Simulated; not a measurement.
# Te (P3_121): how far a G0W0 gap depends on its settings, part 2 of 2

unnamed code, plane waves. The steps go on from the part before.

**4. From PBE, 150 empty bands, 100 eV**

The input, input.yaml:

```yaml
crystal:
  lattice:
    - [4.471257727, 0.0, 0.0]
    - [-2.2356288635, 3.8722227785, 0.0]
    - [0.0, 0.0, 5.9487470213]
  atoms:
    - { symbol: Te, position: [0.2641920653, 0.0, 0.3333333333] }
    - { symbol: Te, position: [0.0, 0.2641920653, 0.6666666667] }
    - { symbol: Te, position: [0.7358079347, 0.7358079347, 0.0] }
kpoints:
  mp_grid: { grid: [3, 3, 2] }
hamiltonian:
  xc: pbe
scf:
  occupations: { method: fixed }
gw:
  n_empty_bands: 150
  ecut_chi: 100
  qp_bands: [v1, c1]
  qp_kpoints: band_edges
  screening: { model: contour_deformation }
```

Started as:

```console
$ dft run input.yaml --threads 4 --pin off --max-ram 5529MiB --backend cpu --events-out ev --progress --plain --runs-dir out
```

The log of the run:

```text
Warning: RAYON_NUM_THREADS=4 ignored (pool sized by the plan → 4); use --threads N
Engine: dft, aarch64-unknown-linux-gnu
Pseudopotentials: kind: paw
Pseudopotential: Te, paw, valence charge 16, recommended cutoff 420 eV (normal), Te.paw
Functional definition: PBE
  parameter kappa = 0.804
  parameter beta = 0.06672455060314922
  exchange = pbe_x(kappa = kappa, mu = beta*pi^2/3)
  correlation = pbe_c(beta = beta)
Crystal: 3 atoms, lattice volume = 102.995 Å³
Basis set: ecut = 420 eV, 2041 PW (Γ)
Bands: 29, of which v1, the nominal top of the filled ones, is band 24 counted from 1 (23 counted from 0)
Symmetry: 6 space group operations
Space group: P3121 (ITA 152), of the structure as read, at distance tolerance 4.7e-5 Å
k-points: 6 of 18 (time reversal used)
Non-local potential: Te, projectors of the file, l = 0: 2, l = 1: 2, l = 2: 2, l = 3: 2
PAW form: soft (Blöchl's): semilocal exchange-correlation on the pseudo side does not see the compensation charge
PAW one-centre angular grid: Te, 590 points (default); XC on 64 Gauss nodes
Initial density: superposition of atomic densities (neutral atoms: chi_scale 0, normalization atom), corrected by the library's trained network
Initial wavefunctions: pseudopotential atomic-orbital guess
Functional: x = pbe(κ = 0.804, μ = 0.2195149727645171), c = pbe(β = 0.06672455060314922)
SCF iter   1: F=—  HF=-20939.695456 eV  |F-HF|=—  |Δ(HF+E_count)|=         —  Δρ=2.56e-3  dr2=5.35e-3  ethr=1.77e-3  ⟨swp⟩=4.8  Hψ=648  notcnv=0  defer=15
preconditioner: auto → Resta (q_TF=auto, 2.402 Å⁻¹)  ε∞=4.2  [insulator: Δε(μ)=0.187 eV  Ē_g=8.664 eV  n_scr=22 (ndim 8)  ℏωp=15.5 eV  f_vac=0.029  ε∞_Penn≈4.2]
SCF iter   2: F=—  HF=-20939.693137 eV  |F-HF|=—  |Δ(HF+E_count)|=   2.32e-3  Δρ=1.42e-3  dr2=1.58e-3  ethr=1.12e-5  ⟨swp⟩=2.0  Hψ=379  notcnv=0  defer=17
SCF iter   3: F=—  HF=-20939.693573 eV  |F-HF|=—  |Δ(HF+E_count)|=   4.36e-4  Δρ=4.13e-4  dr2=1.46e-4  ethr=3.29e-6  ⟨swp⟩=3.0  Hψ=326  notcnv=0  defer=16
SCF iter   4: F=—  HF=-20939.693584 eV  |F-HF|=—  |Δ(HF+E_count)|=   1.06e-5  Δρ=1.25e-4  dr2=1.16e-5  ethr=3.04e-7  ⟨swp⟩=3.0  Hψ=312  notcnv=0  defer=14
SCF iter   5: F=—  HF=-20939.693588 eV  |F-HF|=—  |Δ(HF+E_count)|=   4.08e-6  Δρ=1.98e-5  dr2=3.95e-7  ethr=2.43e-8  ⟨swp⟩=2.0  Hψ=312  notcnv=0  defer=12
SCF iter   6: F=-20939.693588 eV  HF=-20939.693588 eV  |F-HF|=2.08e-8  |Δ(HF+E_count)|=   6.19e-7  Δρ=6.02e-6  dr2=3.31e-8  ethr=2.08e-10  ⟨swp⟩=9.5  Hψ=752  notcnv=0
SCF 1 converged in 6 iterations: F = -20939.693588 eV  dr2 = 3.31e-8
NSCF: frozen V_eff on 6 k-points
G₀W₀ screening: q 1/6
G₀W₀ screening: q 2/6 (q-point 3)
G₀W₀ screening: q 3/6 (q-point 4)
G₀W₀ screening: q 4/6 (q-point 5)
G₀W₀ screening: q 5/6 (q-point 6)
G₀W₀ screening: q 6/6 (q-point 2)
G₀W₀ self-energy: k 1/4
G₀W₀ self-energy: k 2/4
G₀W₀ self-energy: k 3/4
G₀W₀ self-energy: k 4/4
NSCF: frozen V_eff on 1 k-points
NSCF: frozen V_eff on 1 k-points
SCF converged after 6 iterations
Free energy (F): -20939.693588 eV
Harris-Foulkes:  -20939.693588 eV  (|F-HF|=2.08e-8)
Internal energy: -20939.693588 eV  (E = F + TS)
E sigma→0 (E₀):  -20939.693588 eV
Fermi energy:    8.578942 eV
--- Per-component energies (eV) ---
  E_band       = -804.635815
  E_kinetic    = 540.545449
  E_local      = -3870.885905  (includes V_loc(G=0)·N_el)
  E_nonlocal   = -931.153161
  E_hartree    = 2453.346794
  E_xc         = -372.266396
  E_vxc        = -311.437818  (∫ρ·V_xc dr)
  E_paw        = -13986.084924  (= ΣΔE_a)
  E_vpaw       = -1138.407642  (= ΣTr[D̂ρ^β])
  E_aug_tail   = -0.000566  (compensation charges beyond the density's cutoff)
  E_ewald      = -4773.194880
  E_smearing   = -0.000000  (= −TS)
  E_closure    = 0.000000  (closes the sum)
  Σ components = -20939.693588   (vs F -20939.693588, Δ=0.00e0)
--- Band table (eV; the first three rows and the last of 6) ---
  k-point 0: bands = ["-28.7865", "-28.7865", "-28.7356", "-28.7332", "-28.7332", "-28.6615", "-28.5709", "-28.5661", "-28.5661", "-28.5371", "-28.5356", "-28.5356", "-28.5064", "-28.4790", "-28.4790", "-4.9768", "-1.6997", "-1.6997", "5.5425", "5.8118", "5.8118", "6.9664", "6.9664", "7.8514", "9.6124", "9.6124", "10.2349", "13.5935", "13.5935"]
  k-point 1: bands = ["-28.8100", "-28.7460", "-28.7460", "-28.7428", "-28.6985", "-28.6985", "-28.5710", "-28.5710", "-28.5598", "-28.5382", "-28.5357", "-28.5357", "-28.4900", "-28.4900", "-28.4792", "-4.0936", "-4.0936", "0.3852", "4.6053", "5.9518", "5.9518", "7.2861", "7.5597", "7.5597", "9.1233", "9.1768", "9.1768", "12.6677", "13.9582"]
  k-point 2: bands = ["-28.7852", "-28.7835", "-28.7359", "-28.7325", "-28.7317", "-28.6627", "-28.5732", "-28.5651", "-28.5642", "-28.5389", "-28.5367", "-28.5333", "-28.5165", "-28.4791", "-28.4721", "-4.3358", "-2.0714", "-1.5366", "3.7982", "4.4305", "5.0648", "6.2637", "7.5790", "7.7851", "9.5030", "9.6733", "11.3607", "12.0382", "14.5591"]
  k-point 5: bands = ["-28.8088", "-28.7445", "-28.7445", "-28.7400", "-28.6974", "-28.6974", "-28.5720", "-28.5720", "-28.5580", "-28.5423", "-28.5336", "-28.5336", "-28.5005", "-28.5005", "-28.4646", "-3.2120", "-3.2120", "-1.3944", "3.4688", "3.6656", "3.6656", "7.5748", "8.5789", "8.5789", "8.7526", "10.0095", "10.0095", "14.5028", "15.1410"]
--- G₀W₀: contour deformation, 8 samples at zero and on the imaginary axis and 1 off it, 18 q-points, 150 empty bands' worth ---
  eigenvalues of the whole cell's RPA ε∞ on this k-mesh (on a slab, of 1 + 4πα/V) = 75.5438, 2384.0908, 2384.0908; static W/v taken at q = 0 is -0.001368
  bands read: the sum over 174 bands ends inside a degenerate multiplet in 1 slot, whose members it reads at an even weight; the widest, k=5: bands 174 to 176 (counted from 1) at 1/3 each
  gw.qp_kpoints: band_edges: 4 of 6 stored k-points solved, in 1 pass; an edge of the gap read off the rows below is read off those points alone
    valence top: of the k-points left out ik 3 came nearest to being solved in a further pass, in band 24 (counted from 1, as in the quasiparticle table): it holds the edge there only if its correction is more favourable than any solved in that band by at least 1.001 eV; those differ by 0.073 eV
    conduction bottom: of the k-points left out ik 3 came nearest to being solved in a further pass, in band 25 (counted from 1, as in the quasiparticle table): it holds the edge there only if its correction is more favourable than any solved in that band by at least 1.199 eV; those differ by 0.060 eV
    ik  band        ε_KS         Σx   Σc(E_QP)       V_xc       Z   E_QP_lin       E_QP  E_QP is
     0    24      7.8514   -15.5548     1.8562   -13.5280  0.7166     7.6759     7.6808  root
     0    25      9.6124   -10.5684    -3.5452   -14.2434  0.7206     9.7437     9.7421  root
     1    24      7.5597   -15.5375     1.8148   -13.5546  0.7144     7.3880     7.3916  root
     1    25      9.1233   -10.0650    -3.2926   -13.4275  0.7292     9.1935     9.1932  root
     2    24      7.7851   -15.6965     1.6735   -13.8784  0.7174     7.6386     7.6404  root
     2    25      9.5030   -10.0798    -3.4802   -13.6510  0.7287     9.5945     9.5939  root
     5    24      8.5789   -15.7905     1.1833   -14.5092  0.7293     8.4805     8.4810  root
     5    25      8.7526   -10.3499    -3.3871   -13.8626  0.7325     8.8792     8.8782  root
```

Run time: 15 s. Hardware: 4 threads of Arm Neoverse V1, shared host; peak memory 0.75 GiB.

With 150 empty bands and 100 eV for the screening, the 3×3×2 mesh shows 0.17 eV for PBE and 0.40 eV for the quasiparticles (+0.23 eV). The renormalisation factors Z of the two edge bands lie between 0.71 and 0.73.

**5. From HSE06, 30 empty bands, 10 eV**

Edit input.yaml of step 4 so:

```diff
@@ -12,3 +12,3 @@
 hamiltonian:
-  xc: pbe
+  xc: hse06
 scf:
@@ -16,4 +16,4 @@
 gw:
-  n_empty_bands: 150
-  ecut_chi: 100
+  n_empty_bands: 30
+  ecut_chi: 10
   qp_bands: [v1, c1]
```

Started as:

```console
$ dft run input.yaml --threads 4 --pin off --max-ram 5529MiB --backend cpu --events-out ev --progress --plain --runs-dir out
```

The log of the run:

```text
Warning: RAYON_NUM_THREADS=4 ignored (pool sized by the plan → 4); use --threads N
[... 3 set-up lines as earlier in the session ...]
Functional definition: HSE06
  parameter a = 0.25
  parameter omega = 0.11/bohr
  exchange = pbe_x - a*pbe_x_sr(omega) + a*exact_x_sr(omega)
  correlation = pbe_c
davidson cushion auto → on  (no smearing: the cushion is to keep the highest requested band from converging to the state above it; pin scf.eigensolver.cushion to override)
Crystal: 3 atoms, lattice volume = 102.995 Å³
Basis set: ecut = 420 eV, 2041 PW (Γ)
Bands: 29, of which v1, the nominal top of the filled ones, is band 24 counted from 1 (23 counted from 0)
[... 2 set-up lines as earlier in the session ...]
k-points: 6 of 18 (time reversal used)
[... 6 set-up lines as earlier in the session ...]
Functional: x = pbe(κ = 0.804, μ = 0.2195149727645171), c = pbe(β = 0.06672455060314922), warm-up for x = pbe(κ = 0.804, μ = 0.2195149727645171) + 0.25 (exact − pbe) at short range (hse, ω = 0.20786987370883472 Å⁻¹), c = pbe(β = 0.06672455060314922); HSE06 as pw.x's `hse` composes it (authors' and Libxc's form: `xc: wpbeh`)
SCF iter   1: F=—  HF=-20939.693708 eV  |F-HF|=—  |Δ(HF+E_count)|=         —  Δρ=2.52e-3  dr2=5.08e-3  ethr=1.77e-3  ⟨swp⟩=10.7  Hψ=755  notcnv=0
preconditioner: auto → none  [insulator: Δε(μ)=0.187 eV  Ē_g=8.661 eV  n_scr=22 (ndim 8)  ℏωp=15.5 eV  f_vac=0.029]
SCF iter   2: F=—  HF=-20939.694951 eV  |F-HF|=—  |Δ(HF+E_count)|=   1.24e-3  Δρ=1.12e-3  dr2=8.81e-4  ethr=1.06e-5  ⟨swp⟩=4.5  Hψ=563  notcnv=0  defer=6
SCF iter   3: F=—  HF=-20939.695419 eV  |F-HF|=—  |Δ(HF+E_count)|=   4.67e-4  Δρ=3.38e-4  dr2=1.32e-4  ethr=1.83e-6  ⟨swp⟩=3.5  Hψ=467  notcnv=0
iter 4 solved again at ethr=6.34e-9 eV; its pass at ethr=2.75e-7 eV (dr2=3.04e-6 eV) is discarded
SCF iter   4: F=-20939.695419 eV  HF=-20939.695414 eV  |F-HF|=4.68e-6  |Δ(HF+E_count)|=   4.75e-6  Δρ=7.54e-5  dr2=2.92e-6  ethr=6.34e-9  ⟨swp⟩=4.2  Hψ=982  notcnv=0  defer=1
SCF 1 stopped early in 4 iterations: F = -20939.695419 eV  dr2 = 2.92e-6
Initial density: handed on by an earlier stage of this run
Initial wavefunctions: those handed on with the density
Functional: x = pbe(κ = 0.804, μ = 0.2195149727645171) + 0.25 (exact − pbe) at short range (hse, ω = 0.20786987370883472 Å⁻¹), c = pbe(β = 0.06672455060314922); HSE06 as pw.x's `hse` composes it (authors' and Libxc's form: `xc: wpbeh`)
Exchange kernel: α = 0.2500, screened, ω = 0.2079 Å⁻¹, Wigner–Seitz truncation, v(0) = 990.4098 eV·Å³, q-mesh 3×3×2, nearest image of the exchange supercell L = 11.90 Å, pair-density grid 20×20×27, without the augmentation charges, whose exchange is taken in its separable form by FFT convolution over the k-point mesh (sized by the pseudopotential files, 27×27×40 at the most), smooth part of the exact exchange by density-matrix convolution
Frozen-core exchange: fock
SCF iter   1: F=—  HF=-20952.811665 eV  |F-HF|=—  |Δ(HF+E_count)|=         —  Δρ=3.84e-3  dr2=1.06e-2  ethr=6.08e-8  ⟨swp⟩=9.0  Hψ=1030  notcnv=0
preconditioner: auto → none  [insulator: Δε(μ)=0.634 eV  Ē_g=9.766 eV  n_scr=22 (ndim 8)  ℏωp=15.5 eV  f_vac=0.027]
SCF iter   2: F=—  HF=-20952.808408 eV  |F-HF|=—  |Δ(HF+E_count)|=   3.26e-3  Δρ=1.65e-3  dr2=2.88e-3  ethr=6.08e-8  ⟨swp⟩=6.0  Hψ=800  notcnv=0
SCF iter   3: F=—  HF=-20952.817923 eV  |F-HF|=—  |Δ(HF+E_count)|=   9.51e-3  Δρ=9.15e-4  dr2=7.02e-4  ethr=6.08e-8  ⟨swp⟩=5.0  Hψ=761  notcnv=0
SCF iter   4: F=—  HF=-20952.817732 eV  |F-HF|=—  |Δ(HF+E_count)|=   1.91e-4  Δρ=1.00e-4  dr2=4.67e-5  ethr=6.08e-8  ⟨swp⟩=4.0  Hψ=731  notcnv=0
SCF iter   5: F=-20952.817968 eV  HF=-20952.817971 eV  |F-HF|=2.53e-6  |Δ(HF+E_count)|=   2.39e-4  Δρ=9.78e-5  dr2=8.92e-6  ethr=1.43e-8  ⟨swp⟩=4.0  Hψ=620  notcnv=0
SCF 2 stopped early in 5 iterations: F = -20952.817968 eV  dr2 = 8.92e-6
hybrid outer 1: dexx = +1.198e-2 eV, tail = 1.77e-4 eV
Exchange kernel: α = 0.2500, screened, ω = 0.2079 Å⁻¹, Wigner–Seitz truncation, v(0) = 990.4098 eV·Å³, q-mesh 3×3×2, nearest image of the exchange supercell L = 11.90 Å, pair-density grid 20×20×27, without the augmentation charges, whose exchange is taken in its separable form by FFT convolution over the k-point mesh (sized by the pseudopotential files, 27×27×40 at the most), smooth part of the exact exchange by density-matrix convolution
Frozen-core exchange: fock
SCF iter   1: F=—  HF=-20952.818068 eV  |F-HF|=—  |Δ(HF+E_count)|=         —  Δρ=3.89e-5  dr2=1.69e-6  ethr=1.84e-6  ⟨swp⟩=2.0  Hψ=384  notcnv=0
preconditioner: auto → none  [insulator: Δε(μ)=0.680 eV  Ē_g=9.786 eV  n_scr=22 (ndim 8)  ℏωp=15.5 eV  f_vac=0.027]
SCF iter   2: F=—  HF=-20952.818069 eV  |F-HF|=—  |Δ(HF+E_count)|=   3.26e-7  Δρ=1.71e-5  dr2=3.05e-7  ethr=3.19e-9  ⟨swp⟩=4.0  Hψ=632  notcnv=0
SCF iter   3: F=-20952.818070 eV  HF=-20952.818070 eV  |F-HF|=1.83e-8  |Δ(HF+E_count)|=   7.82e-7  Δρ=6.94e-6  dr2=4.13e-8  ethr=3.31e-10  ⟨swp⟩=4.2  Hψ=478  notcnv=0
SCF 3 converged in 3 iterations: F = -20952.818070 eV  dr2 = 4.13e-8
hybrid outer 2: dexx = +1.094e-6 eV, tail = 1.19e-7 eV, Δε = 2.07e-3 eV (about 1.41e-4 eV left of the loop's levels)
NSCF: frozen V_eff on 6 k-points
Exchange-term sweep: 0 of 6 (spin, k) points
Exchange-term sweep: 1 of 6 (spin, k) points
Exchange-term sweep: 2 of 6 (spin, k) points
Exchange-term sweep: 3 of 6 (spin, k) points
Exchange-term sweep: 4 of 6 (spin, k) points
Exchange-term sweep: 5 of 6 (spin, k) points
Exchange-term sweep: 6 of 6 (spin, k) points
G₀W₀ screening: q 1/6
G₀W₀ screening: q 2/6 (q-point 3)
G₀W₀ screening: q 3/6 (q-point 4)
G₀W₀ screening: q 4/6 (q-point 5)
G₀W₀ screening: q 5/6 (q-point 6)
G₀W₀ screening: q 6/6 (q-point 2)
G₀W₀ self-energy: k 1/4
G₀W₀ self-energy: k 2/4
G₀W₀ self-energy: k 3/4
G₀W₀ self-energy: k 4/4
NSCF: frozen V_eff on 1 k-points
NSCF: frozen V_eff on 1 k-points
hybrid SCF converged: 2 outer / 8 inner (+4 warm-up), last move |dexx| = 1.09e-6 eV, tail = 1.19e-7 eV
Stability not checked: this state was not tested for a lower state beside it, because the functional holds exact exchange (a hybrid, or Hartree-Fock), whose exchange loop this test does not read (fock_operator; see scf.lower_state_search)
Free energy (F): -20952.818070 eV
Frozen-core exchange: fock
Harris-Foulkes:  -20952.818070 eV  (|F-HF|=1.83e-8)
Internal energy: -20952.818070 eV  (E = F + TS)
E sigma→0 (E₀):  -20952.818070 eV
Fermi energy:    8.219425 eV
--- Per-component energies (eV) ---
  E_band       = -906.823138
  E_kinetic    = 538.973130
  E_local      = -3862.356856  (includes V_loc(G=0)·N_el)
  E_nonlocal   = -935.550897
  E_hartree    = 2451.631164
  E_xc         = -300.069178
  E_vxc        = -250.792081  (∫ρ·V_xc dr)
  E_exx        = -135.064369  (= α·E_x^exact, valence–valence)
  E_paw        = -13936.643477  (= ΣΔE_a)
  E_vpaw       = -1030.222028  (= ΣTr[D̂ρ^β])
  E_aug_tail   = -0.000579  (compensation charges beyond the density's cutoff)
  E_ewald      = -4773.194880
  E_core_change = -0.542128  (= ΣΔE_core)
  E_smearing   = -0.000000  (= −TS)
  E_closure    = -0.000000  (closes the sum)
  Σ components = -20952.818070   (vs F -20952.818070, Δ=0.00e0)
--- Band table (eV; the first three rows and the last of 6) ---
  k-point 0: bands = ["-31.6895", "-31.6895", "-31.6295", "-31.6281", "-31.6281", "-31.5555", "-31.4449", "-31.4398", "-31.4398", "-31.4059", "-31.4042", "-31.4042", "-31.3736", "-31.3455", "-31.3455", "-6.6693", "-2.9791", "-2.9791", "4.9282", "5.2995", "5.2995", "6.4003", "6.4003", "7.3366", "9.7973", "9.7973"]
  k-point 1: bands = ["-31.7154", "-31.6422", "-31.6422", "-31.6383", "-31.5936", "-31.5936", "-31.4452", "-31.4452", "-31.4326", "-31.4072", "-31.4043", "-31.4043", "-31.3569", "-31.3569", "-31.3458", "-5.6795", "-5.6795", "-0.5640", "3.9181", "5.3683", "5.3683", "6.6887", "7.0401", "7.0401", "9.2339", "9.3434"]
  k-point 2: bands = ["-31.6880", "-31.6861", "-31.6300", "-31.6275", "-31.6264", "-31.5567", "-31.4476", "-31.4385", "-31.4374", "-31.4079", "-31.4054", "-31.4013", "-31.3850", "-31.3455", "-31.3377", "-5.9470", "-3.3949", "-2.7772", "2.9643", "3.7154", "4.3421", "5.7335", "7.1295", "7.3057", "9.6648", "9.8650"]
  k-point 5: bands = ["-31.7141", "-31.6405", "-31.6405", "-31.6351", "-31.5927", "-31.5927", "-31.4463", "-31.4463", "-31.4303", "-31.4118", "-31.4016", "-31.4016", "-31.3683", "-31.3683", "-31.3296", "-4.6742", "-4.6742", "-2.6318", "2.6047", "2.7952", "2.7952", "7.0813", "8.2194", "8.2194", "8.8999", "10.2150"]
  guard bands above this table: 3 of the run's 29 bands. The solve was not asked for them (output.publish_guard_bands: true or output.eigenvalues: true publishes all)
--- G₀W₀: contour deformation, 7 samples at zero and on the imaginary axis and 1 off it, 18 q-points, 30 empty bands' worth ---
  eigenvalues of the whole cell's RPA ε∞ on this k-mesh (on a slab, of 1 + 4πα/V) = 39.9455, 84.6440, 84.6440; static W/v taken at q = 0 is 0.014606
  bands read: the sum over 54 bands ends inside a degenerate multiplet in 1 slot, whose members it reads at an even weight; the widest, k=0: bands 54 to 55 (counted from 1) at 1/2 each
  gw.qp_kpoints: band_edges: 4 of 6 stored k-points solved, in 1 pass; an edge of the gap read off the rows below is read off those points alone
    valence top: of the k-points left out ik 3 came nearest to being solved in a further pass, in band 24 (counted from 1, as in the quasiparticle table): it holds the edge there only if its correction is more favourable than any solved in that band by at least 1.027 eV; those differ by 0.061 eV
    conduction bottom: of the k-points left out ik 3 came nearest to being solved in a further pass, in band 25 (counted from 1, as in the quasiparticle table): it holds the edge there only if its correction is more favourable than any solved in that band by at least 1.156 eV; those differ by 0.133 eV
  `?` marks the rows in doubt; gw_qp.tsv's column doubts and the gw_qp event give each row's grounds
    ik  band        ε_KS         Σx   Σc(E_QP)       V_xc       Z   E_QP_lin       E_QP  E_QP is
     0    24      7.3366   -15.6907     2.4666   -14.0246  0.7692     8.1207     8.1371  root
     0    25      9.7973   -10.2959    -2.8312   -13.8903  0.7746    10.5669    10.5606  root
     1    24      7.0401   -15.6526     2.4039   -14.0472  0.7667     7.8207     7.8385  root
     1    25      9.2339    -9.7977    -2.6938   -13.1214  0.7805     9.9072     9.8638  root ?
     2    24      7.3057   -15.7785     2.3004   -14.2985  0.7706     8.1088     8.1261  root
     2    25      9.6648    -9.7968    -2.8609   -13.3023  0.7794    10.3639    10.3095  root ?
     5    24      8.2194   -15.8805     1.9229   -14.8167  0.7839     9.0632     9.0784  root
     5    25      8.8999   -10.1050    -2.7623   -13.5968  0.7832     9.6352     9.6293  root
```

Run time: 23 s. Hardware: 4 threads of Arm Neoverse V1, shared host; peak memory 0.94 GiB.

The run ends with 0.55 eV on its mesh, which is not to be quoted. The screening cutoff is far too low to describe local fields.

**6. All runs side by side**

The summary covers parts 1 to 2.

```
start  potentials  frequencies  empty bands  cutoff (eV)   mesh  Kohn-Sham gap (eV)  G0W0 gap (eV)
  PBE         PAW         full           15           60  3×3×2                0.17           0.40
  LDA         PAW         full           30           40  3×3×2                0.11           0.33
  PBE         PAW         full          150          100  3×3×2                0.17           0.40
```

Gaps are those on each run's own mesh. Runs that failed or were set aside have no row.

Over the runs in the table the G0W0 gap on the mesh spans 0.33 to 0.40 eV, and the shift from the starting levels +0.22 eV; where more than one setting differs between two runs, no single one explains their difference. The G0W0 figures hold for the stated bands, cutoff and mesh and aren't extrapolated. Spin-orbit coupling is left out.
